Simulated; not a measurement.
# SrTiO3: stress in a strained cell

SrTiO3 is deformed so: equal xx and yy strain of +1 %. What stress and forces result, by LAPW, PAW and all-electron datasets made for the crystal?

Method: DFT PBEsol, scalar-relativistic.

### 1 The system as given

Symmetry: Pm-3m, No. 221, cubic system. Conventional cell: a = 3.905 Å, b = 3.905 Å, c = 3.905 Å, α = 90.00°, β = 90.00°, γ = 90.00°. Sr (site symmetry m-3m) is surrounded by 12 O at 2.76 Å. Around Ti (site symmetry m-3m) lie 6 O at 1.95 Å. O (site symmetry 4/mmm) is surrounded by 2 Ti at 1.95 Å and 4 Sr at 2.76 Å.

Structure file:

```xyz
5
Lattice="3.9050 0.0000 0.0000 0.0000 3.9050 0.0000 0.0000 0.0000 3.9050" Properties=species:S:1:pos:R:3 pbc="T T T"
Sr    0.0000    0.0000    0.0000
Ti    1.9525    1.9525    1.9525
O     0.0000    1.9525    1.9525
O     1.9525    0.0000    1.9525
O     1.9525    1.9525    0.0000
```

Atoms are numbered in the order of the input: Sr1, Ti2, O3, O4, O5.

### 2 After the deformation

Space group Pm-3m before, P4/mmm after.

### 3 All-electron LAPW

Contents of input.yaml:

```yaml
crystal:
  lattice:
    - [3.94405, 0.0, 0.0]
    - [0.0, 3.94405, 0.0]
    - [0.0, 0.0, 3.905]
  atoms:
    - { symbol: Sr, position: [0.0, 0.0, 0.0] }
    - { symbol: Ti, position: [0.5, 0.5, 0.5] }
    - { symbol: O, position: [0.0, 0.5, 0.5] }
    - { symbol: O, position: [0.5, 0.0, 0.5] }
    - { symbol: O, position: [0.5, 0.5, 0.0] }
kpoints:
  mp_grid: { grid: [7, 7, 7] }
  band_path:
    path:
      - [0.0, 0.0, 0.0]
      - [0.0, 0.5, 0.0]
      - [0.5, 0.5, 0.0]
      - [0.0, 0.0, 0.0]
      - [0.0, 0.0, 0.5]
      - [0.0, 0.5, 0.5]
      - [0.5, 0.5, 0.5]
      - [0.0, 0.0, 0.5]
      - [0.0, 0.5, 0.0]
    npoints: 5
scf:
  occupations: { method: fermi_dirac, width: 0.05 }
hamiltonian:
  xc: pbesol
  pseudopotentials: { kind: all_electron, lapw: { basis_error: 0.001 } }
output:
  forces: true
  stress: true
  eigenvalues: true
```

Command:

```
$ dft run input.yaml --threads 2 --pin off --max-ram 8192MiB --backend cpu --events-out ev --progress --plain --runs-dir out
```

What it wrote:

```text
LAPW: plane waves up to 10.336 Å⁻¹, error target 1.0e-3 eV per atom; small_component_spin mean_spin; O in spheres of 0.909 Å, 8 of its electrons in bands, Dirac shells []; Ti in spheres of 1.043 Å, 20 of its electrons in bands, Dirac shells []; Sr in spheres of 1.043 Å, 28 of its electrons in bands, Dirac shells []
Engine: dft
Pseudopotentials: kind: all_electron
Pseudopotential: Sr, LAPW, valence charge 28, Koelling and Harmon's equation, gaussian nucleus
Pseudopotential: Ti, LAPW, valence charge 20, Koelling and Harmon's equation, gaussian nucleus
Pseudopotential: O, LAPW, valence charge 8, Koelling and Harmon's equation, gaussian nucleus
Functional definition: PBEsol
  exchange = pbesol_x
  correlation = pbesol_c
Crystal: 5 atoms, lattice volume = 60.744 Å³
Basis set: ecut = 407.03800693526824 eV, 1157 PW (Γ), exchange–correlation at level 2
Bands: 44, of which v1, the nominal top of the filled ones, is band 36 counted from 1 (35 counted from 0)
Symmetry: 16 space group operations
Space group: P4/mmm (ITA 123), of the structure as read, at distance tolerance 3.9e-5 Å
k-points: 40 of 343
Non-local potential: Sr, projectors of the file, none
Non-local potential: Ti, projectors of the file, none
Non-local potential: O, projectors of the file, none
Initial density: superposition of atomic densities (chi_scale 0.1, normalization cell, long waves kept (reshape's long-wave potential 0.00 eV rms))
Initial wavefunctions: plane waves of lowest kinetic energy (no species holds an atomic orbital)
Functional: x = pbesol(κ = 0.804, μ = 0.12345679012345678), c = pbesol(β = 0.046)
iter 1 solved again at ethr=1.72e-2 eV; its pass at ethr=1.00e-1 eV (dr2=1.24e1 eV) is discarded
SCF iter   1: F=—  HF=-115814.463621 eV  |F-HF|=—  |Δ(HF+E_count)|=         —  Δρ=1.34e-1  dr2=1.24e1  ethr=1.72e-2  ⟨swp⟩=2.0  Hψ=11006  notcnv=0
preconditioner: auto → Resta (q_TF=auto, 2.807 Å⁻¹)  ε∞=3.2  [insulator: Δε(μ)=5.831 eV  Ē_g=20.024 eV  σ=0.050 eV  W_gap=1.00  n_scr=26 (ndim 8)  ℏωp=29.4 eV  f_vac=0.000  D(μ)=0.00/eV (n_scr^D=0)  ε∞_Penn≈3.2]
SCF iter   2: F=—  HF=-115810.765760 eV  |F-HF|=—  |Δ(HF+E_count)|=    3.70e0  Δρ=8.55e-2  dr2=6.29e0  ethr=1.72e-2  ⟨swp⟩=3.0  Hψ=5599  notcnv=0
preconditioner: auto → Kerker (q_TF=auto, 2.807 Å⁻¹)  [metal: Δε(μ)=0.056 eV  Ē_g=12.277 eV  σ=0.050 eV  W_gap=0.27  n_scr=26 (ndim 8)  ℏωp=26.1 eV  f_vac=0.000  D(μ)=1.64/eV (n_scr^D=6)]
SCF iter   3: F=—  HF=-115809.119898 eV  |F-HF|=—  |Δ(HF+E_count)|=    1.65e0  Δρ=4.87e-2  dr2=1.76e0  ethr=8.74e-3  ⟨swp⟩=3.0  Hψ=5228  notcnv=0
SCF iter   4: F=—  HF=-115808.706766 eV  |F-HF|=—  |Δ(HF+E_count)|=   4.13e-1  Δρ=2.03e-2  dr2=3.54e-1  ethr=2.44e-3  ⟨swp⟩=2.1  Hψ=5326  notcnv=0
SCF iter   5: F=—  HF=-115808.734704 eV  |F-HF|=—  |Δ(HF+E_count)|=         —  Δρ=1.73e-2  dr2=2.83e-1  ethr=4.92e-4  ⟨swp⟩=3.0  Hψ=5598  notcnv=0
the basis was enlarged: its passes take 167.9 KiB over the memory plan, 2 of 2 planned eigensolver slots
iter 6 solved again at ethr=3.78e-5 eV; its pass at ethr=3.93e-4 eV (dr2=2.72e-2 eV) is discarded
SCF iter   6: F=—  HF=-115808.647532 eV  |F-HF|=—  |Δ(HF+E_count)|=   8.72e-2  Δρ=4.94e-3  dr2=2.72e-2  ethr=3.78e-5  ⟨swp⟩=2.0  Hψ=8727  notcnv=0
SCF iter   7: F=—  HF=-115808.641470 eV  |F-HF|=—  |Δ(HF+E_count)|=   6.06e-3  Δρ=1.74e-3  dr2=4.00e-3  ethr=3.78e-5  ⟨swp⟩=2.0  Hψ=5243  notcnv=0
SCF iter   8: F=—  HF=-115808.640670 eV  |F-HF|=—  |Δ(HF+E_count)|=   8.00e-4  Δρ=1.17e-3  dr2=1.57e-3  ethr=5.56e-6  ⟨swp⟩=2.8  Hψ=5270  notcnv=0
SCF iter   9: F=—  HF=-115808.640256 eV  |F-HF|=—  |Δ(HF+E_count)|=   4.14e-4  Δρ=7.27e-4  dr2=5.18e-4  ethr=2.18e-6  ⟨swp⟩=2.1  Hψ=5236  notcnv=0
SCF iter  10: F=—  HF=-115808.640115 eV  |F-HF|=—  |Δ(HF+E_count)|=   1.41e-4  Δρ=8.22e-5  dr2=4.83e-6  ethr=7.20e-7  ⟨swp⟩=2.0  Hψ=5201  notcnv=0
SCF iter  11: F=—  HF=-115808.640108 eV  |F-HF|=—  |Δ(HF+E_count)|=   6.35e-6  Δρ=2.33e-5  dr2=3.49e-7  ethr=6.71e-9  ⟨swp⟩=2.1  Hψ=5205  notcnv=0
SCF iter  12: F=—  HF=-115808.640109 eV  |F-HF|=—  |Δ(HF+E_count)|=   3.31e-7  Δρ=1.43e-5  dr2=1.96e-7  ethr=4.84e-10  ⟨swp⟩=3.0  Hψ=5449  notcnv=0
SCF iter  13: F=-115808.640109 eV  HF=-115808.640109 eV  |F-HF|=3.56e-8  |Δ(HF+E_count)|=   6.19e-8  Δρ=5.28e-6  dr2=3.10e-8  ethr=2.72e-10  ⟨swp⟩=2.0  Hψ=5200  notcnv=0
SCF 1 converged in 13 iterations: F = -115808.640109 eV  dr2 = 3.10e-8
NSCF: frozen V_eff on 41 k-points
SCF converged after 13 iterations
Free energy (F): -115808.640109 eV
Harris-Foulkes:  -115808.640109 eV  (|F-HF|=3.56e-8)
Internal energy: -115808.640109 eV  (E = F + TS)
E sigma→0 (E₀):  -115808.640109 eV
Fermi energy:    11.435002 eV
--- Per-component energies (eV) ---
  E_band       = -9876.746405
  E_kinetic    = 118568.211301
  E_xc         = -4611.474041
  E_electrostatic = -229765.377368  (all electrons and nuclei)
  E_smearing   = -0.000000  (= −TS)
  E_closure    = 0.000000  (closes the sum)
  E_atoms      = -115767.714495  (free atoms, spherical and without spin; not in F)
  Σ components = -115808.640109   (vs F -115808.640109, Δ=0.00e0)
  Basis errors (estimates in eV, not in F): energy 5.2e-4 per atom: plane waves 4.8e-4 (2.7e-4 summed), levels above the bands 2.3e-64, relativity 7.2e-8, radial functions 3.4e-5, core shells 2.6e-13; eigenvalues (radial functions only) 4.4e-6; not estimated: angular momenta, meshes, grids; target (lapw.basis_error) 1.0e-3; muffin-tin radii O 0.909 Å, Ti 1.043 Å, Sr 1.043 Å
--- Forces (eV/Å), atoms counted from 1 ---
  atom   1  Sr    -0.00000000     0.00000000     0.00000000
  atom   2  Ti    -0.00000000    -0.00000000     0.00000000
  atom   3  O      0.00000000    -0.00000000     0.00000000
  atom   4  O      0.00000000     0.00000000     0.00000000
  atom   5  O      0.00000000     0.00000000     0.00000000
  max |Σ_I F_I| component: 2.37e-30 eV/Å
--- Stress (GPa, compression-positive) ---
       -6.022086       0.000000       0.000000
        0.000000      -6.022086       0.000000
        0.000000       0.000000      -3.866135
  P = ⅓ Tr σ = -5.3034 GPa (-53.034 kbar)
--- Band table (eV; the first three rows and the last of 40) ---
  k-point 0: bands = ["-519.9186", "-491.7523", "-491.7343", "-491.7343", "-427.5145", "-427.5145", "-427.5097", "-314.2743", "-236.8749", "-236.8749", "-236.8749", "-109.0747", "-109.0746", "-109.0738", "-109.0736", "-109.0736", "-45.6776", "-22.1015", "-22.0492", "-22.0398", "-22.0398", "-6.7406", "-5.7732", "-5.7303", "-4.1224", "-4.1224", "-4.1089", "7.6910", "7.6910", "7.7428", "9.3721", "9.3721", "9.4072", "10.1753", "10.1753", "10.1838", "12.3215", "12.3381", "12.3381", "14.7332", "14.8093", "15.7844", "15.8729", "16.3988"]
  k-point 1: bands = ["-519.9186", "-491.7523", "-491.7343", "-491.7343", "-427.5145", "-427.5145", "-427.5097", "-314.2743", "-236.8749", "-236.8749", "-236.8749", "-109.0747", "-109.0746", "-109.0738", "-109.0736", "-109.0736", "-45.6773", "-22.1298", "-22.0392", "-22.0392", "-22.0301", "-6.7385", "-5.7842", "-5.7226", "-4.1133", "-4.1133", "-3.9780", "7.4652", "7.6797", "7.6797", "9.1024", "9.1024", "9.2272", "9.5946", "10.0535", "10.0535", "12.3527", "12.7932", "12.7932", "14.7364", "15.3702", "16.1214", "16.2348", "16.8989"]
  k-point 2: bands = ["-519.9186", "-491.7523", "-491.7343", "-491.7343", "-427.5145", "-427.5145", "-427.5097", "-314.2743", "-236.8749", "-236.8749", "-236.8749", "-109.0747", "-109.0746", "-109.0738", "-109.0736", "-109.0736", "-45.6767", "-22.1743", "-22.0380", "-22.0380", "-22.0060", "-6.8103", "-5.7052", "-5.6725", "-4.0927", "-4.0927", "-3.7308", "6.8134", "7.6669", "7.6669", "8.5782", "8.5782", "8.6682", "8.8681", "9.8982", "9.8982", "12.4249", "13.6279", "13.6279", "14.7414", "16.2767", "16.9621", "17.0435", "18.2001"]
  k-point 39: bands = ["-519.9186", "-491.7523", "-491.7343", "-491.7343", "-427.5145", "-427.5145", "-427.5097", "-314.2743", "-236.8749", "-236.8749", "-236.8749", "-109.0747", "-109.0746", "-109.0738", "-109.0736", "-109.0736", "-45.6737", "-22.1135", "-22.0964", "-22.0953", "-22.0451", "-5.6101", "-5.4712", "-5.4584", "-4.3252", "-4.3123", "-4.2045", "6.0209", "6.4700", "6.5548", "6.7592", "6.8506", "6.9130", "10.3791", "10.3983", "10.4766", "14.7711", "14.8195", "14.8282", "17.5437", "17.5850", "17.5924", "18.5308", "18.6890"]
```

It took 48 s on 2 threads of Arm Neoverse V1, shared host; peak memory 0.62 GiB.

Result: pressure -5.30 GPa; gap 1.77 eV, indirect from A to Γ.

### 4 PAW on the default files

Contents of input.yaml:

```yaml
crystal:
  lattice:
    - [3.94405, 0.0, 0.0]
    - [0.0, 3.94405, 0.0]
    - [0.0, 0.0, 3.905]
  atoms:
    - { symbol: Sr, position: [0.0, 0.0, 0.0] }
    - { symbol: Ti, position: [0.5, 0.5, 0.5] }
    - { symbol: O, position: [0.0, 0.5, 0.5] }
    - { symbol: O, position: [0.5, 0.0, 0.5] }
    - { symbol: O, position: [0.5, 0.5, 0.0] }
kpoints:
  mp_grid: { grid: [7, 7, 7] }
scf:
  occupations: { method: fermi_dirac, width: 0.05 }
hamiltonian:
  xc: pbesol
  pseudopotentials: { kind: paw }
output:
  forces: true
  stress: true
  eigenvalues: true
  efg: { contact_densities: true }
```

Command:

```
$ dft run input.yaml --threads 2 --pin off --max-ram 8192MiB --backend cpu --events-out ev --progress --plain --runs-dir out
```

What it wrote:

```text
Sr: output.efg is read without spin–orbit coupling, which moves field gradients at and beside such atoms by some per cent and up to a factor of two; PAW files take it under magnetization.noncollinear and magnetization.spin_orbit
[... 1 set-up line as earlier in the session ...]
Pseudopotentials: kind: paw
Pseudopotential: Sr, paw, valence charge 10, recommended cutoff 420 eV (normal)
Pseudopotential: Ti, paw, valence charge 12, recommended cutoff 420 eV (normal)
Pseudopotential: O, paw, valence charge 6, recommended cutoff 420 eV (normal)
[... 3 set-up lines as earlier in the session ...]
Crystal: 5 atoms, lattice volume = 60.744 Å³
Basis set: ecut = 420 eV, 1205 PW (Γ), exchange–correlation on 54×54×54 points (8 copies of the dense FFT grid, shifted against one another)
Bands: 25, of which v1, the nominal top of the filled ones, is band 20 counted from 1 (19 counted from 0)
[... 2 set-up lines as earlier in the session ...]
k-points: 40 of 343
Non-local potential: Sr, projectors of the file, l = 0: 3, l = 1: 2, l = 2: 2
Non-local potential: Ti, projectors of the file, l = 0: 3, l = 1: 2, l = 2: 3, l = 3: 1
Non-local potential: O, projectors of the file, l = 0: 2, l = 1: 2, l = 2: 1
PAW form: soft (Blöchl's): semilocal exchange-correlation on the pseudo side does not see the compensation charge
PAW frozen core: Sr, regenerated for the run's functional, and the local potential with it (the file was generated under x = pbe(κ = 0.804, μ = 0.2195149727645171), c = pbe(β = 0.06672455060314922))
PAW frozen core: Ti, regenerated for the run's functional, and the local potential with it (the file was generated under x = pbe(κ = 0.804, μ = 0.2195149727645171), c = pbe(β = 0.06672455060314922))
PAW frozen core: O, regenerated for the run's functional, and the local potential with it (the file was generated under x = pbe(κ = 0.804, μ = 0.2195149727645171), c = pbe(β = 0.06672455060314922))
PAW one-centre angular grid: Sr, 110 points (default); XC on 64 Gauss nodes
PAW one-centre angular grid: Ti, 590 points (default); XC on 64 Gauss nodes
PAW one-centre angular grid: O, 110 points (default); XC on 64 Gauss nodes
Initial density: superposition of atomic densities (neutral atoms: chi_scale 0, normalization atom), corrected by the library's trained network
Initial wavefunctions: pseudopotential atomic-orbital guess
[... 1 set-up line as earlier in the session ...]
SCF iter   1: F=—  HF=-7657.240567 eV  |F-HF|=—  |Δ(HF+E_count)|=         —  Δρ=1.71e-2  dr2=1.51e-1  ethr=1.77e-3  ⟨swp⟩=7.0  Hψ=5127  notcnv=0
preconditioner: auto → Resta (q_TF=auto, 2.545 Å⁻¹)  ε∞=5.7  [insulator: Δε(μ)=1.651 eV  Ē_g=12.035 eV  σ=0.050 eV  W_gap=1.00  n_scr=18 (ndim 8)  ℏωp=26.1 eV  f_vac=0.000  D(μ)=0.00/eV (n_scr^D=0)  ε∞_Penn≈5.7]
SCF iter   2: F=—  HF=-7657.211219 eV  |F-HF|=—  |Δ(HF+E_count)|=   2.93e-2  Δρ=4.28e-3  dr2=1.30e-2  ethr=3.78e-4  ⟨swp⟩=2.0  Hψ=1772  notcnv=0  defer=25
SCF iter   3: F=—  HF=-7657.209277 eV  |F-HF|=—  |Δ(HF+E_count)|=   1.94e-3  Δρ=1.43e-3  dr2=1.42e-3  ethr=3.24e-5  ⟨swp⟩=2.4  Hψ=1332  notcnv=0  defer=25
SCF iter   4: F=—  HF=-7657.209082 eV  |F-HF|=—  |Δ(HF+E_count)|=   1.95e-4  Δρ=1.38e-4  dr2=5.98e-6  ethr=3.56e-6  ⟨swp⟩=1.7  Hψ=1055  notcnv=0  defer=25
SCF iter   5: F=—  HF=-7657.208849 eV  |F-HF|=—  |Δ(HF+E_count)|=   2.32e-4  Δρ=2.83e-5  dr2=2.79e-7  ethr=1.50e-8  ⟨swp⟩=2.1  Hψ=1769  notcnv=0  defer=25
SCF iter   6: F=-7657.208850 eV  HF=-7657.208850 eV  |F-HF|=1.85e-8  |Δ(HF+E_count)|=   4.15e-7  Δρ=7.34e-6  dr2=3.21e-8  ethr=2.50e-10  ⟨swp⟩=8.8  Hψ=4818  notcnv=0
SCF 1 converged in 6 iterations: F = -7657.208850 eV  dr2 = 3.21e-8
SCF converged after 6 iterations
Free energy (F): -7657.208850 eV
Harris-Foulkes:  -7657.208850 eV  (|F-HF|=1.85e-8)
Internal energy: -7657.208850 eV  (E = F + TS)
E sigma→0 (E₀):  -7657.208850 eV
Fermi energy:    10.473186 eV
--- Per-component energies (eV) ---
  E_band       = -219.333351
  E_kinetic    = 1042.627089
  E_local      = -2405.857008  (includes V_loc(G=0)·N_el)
  E_nonlocal   = 351.232959
  E_hartree    = 837.283896
  E_xc         = -490.039050
  E_vxc        = -567.698529  (∫ρ·V_xc dr)
  E_paw        = -4120.720692  (= ΣΔE_a)
  E_vpaw       = -314.216865  (= ΣTr[D̂ρ^β])
  E_aug_tail   = 0.007420  (compensation charges beyond the density's cutoff)
  E_ewald      = -2872.123059
  E_core_change = 0.379595  (= ΣΔE_core)
  E_smearing   = -0.000000  (= −TS)
  E_closure    = -0.000000  (closes the sum)
  Σ components = -7657.208850   (vs F -7657.208850, Δ=0.00e0)
--- Forces (eV/Å), atoms counted from 1 ---
  atom   1  Sr    -0.00000000     0.00000000     0.00000000
  atom   2  Ti     0.00000000     0.00000000     0.00000000
  atom   3  O      0.00000000     0.00000000     0.00000000
  atom   4  O      0.00000000     0.00000000     0.00000000
  atom   5  O      0.00000000     0.00000000     0.00000000
  max |Σ_I F_I| component: 8.80e-29 eV/Å
--- Stress (GPa, compression-positive) ---
       -6.015140       0.000000       0.000000
        0.000000      -6.015140       0.000000
        0.000000       0.000000      -3.849947
  P = ⅓ Tr σ = -5.2934 GPa (-52.934 kbar)
--- PAW observables at the nuclei: V_zz in 10²¹ V/m², potentials from the cell's mean, atoms counted from 1 ---
  atom   1  Sr V_zz =    -0.112181   η = 0.0000   by run symmetry: allowed
            electrostatic potential = -5512.139594 V   contact ρ = 400378.709819 e/Å³
  atom   2  Ti V_zz =    -0.984078   η = 0.0000   by run symmetry: allowed
            electrostatic potential = -2528.507226 V   contact ρ = 56645.690730 e/Å³
  atom   3  O  V_zz =    +1.432468   η = 0.2331   by run symmetry: allowed
            electrostatic potential = -625.780505 V   contact ρ = 2143.615254 e/Å³
  atom   4  O  V_zz =    +1.432468   η = 0.2331   by run symmetry: allowed
            electrostatic potential = -625.780505 V   contact ρ = 2143.615254 e/Å³
  atom   5  O  V_zz =    +1.013170   η = 0.0000   by run symmetry: allowed
            electrostatic potential = -625.774011 V   contact ρ = 2143.662765 e/Å³
--- Band table (eV; the first three rows and the last of 40) ---
  k-point 0: bands = ["-46.6378", "-23.0659", "-23.0081", "-22.9984", "-22.9984", "-7.7052", "-6.7353", "-6.6924", "-5.0863", "-5.0863", "-5.0728", "6.7288", "6.7288", "6.7804", "8.4085", "8.4085", "8.4435", "9.2131", "9.2131", "9.2218", "11.3624", "11.3789", "11.3789", "13.7755", "13.8517"]
  k-point 1: bands = ["-46.6376", "-23.0924", "-22.9978", "-22.9978", "-22.9905", "-7.7029", "-6.7463", "-6.6846", "-5.0771", "-5.0771", "-4.9419", "6.5039", "6.7177", "6.7177", "8.1393", "8.1393", "8.2646", "8.6322", "9.0915", "9.0915", "11.3935", "11.8330", "11.8330", "13.7786", "14.4113"]
  k-point 2: bands = ["-46.6370", "-23.1356", "-22.9965", "-22.9965", "-22.9672", "-7.7742", "-6.6672", "-6.6351", "-5.0565", "-5.0565", "-4.6947", "5.8520", "6.7048", "6.7048", "7.6154", "7.6154", "7.7054", "7.9055", "8.9355", "8.9355", "11.4655", "12.6660", "12.6660", "13.7835", "15.3155"]
  k-point 39: bands = ["-46.6344", "-23.0710", "-23.0539", "-23.0526", "-23.0092", "-6.5728", "-6.4338", "-6.4209", "-5.2889", "-5.2760", "-5.1682", "5.0605", "5.5079", "5.5927", "5.7964", "5.8877", "5.9502", "9.4149", "9.4340", "9.5123", "13.8064", "13.8546", "13.8632", "16.5818", "16.6231"]
```

Run time: 4.5 s. Hardware: 2 threads of Arm Neoverse V1, shared host; peak memory 0.4 GiB.

In short: pressure -5.29 GPa; gap on the k mesh 1.85 eV (an odd mesh misses the zone boundary); Vzz Sr1 -0.11 (η = 0.00), Ti2 -0.98 (η = 0.00), O3 1.43 (η = 0.23), O5 1.01 (η = 0.00) (10²¹ V/m²).

(Continued in part 2 of 2.)
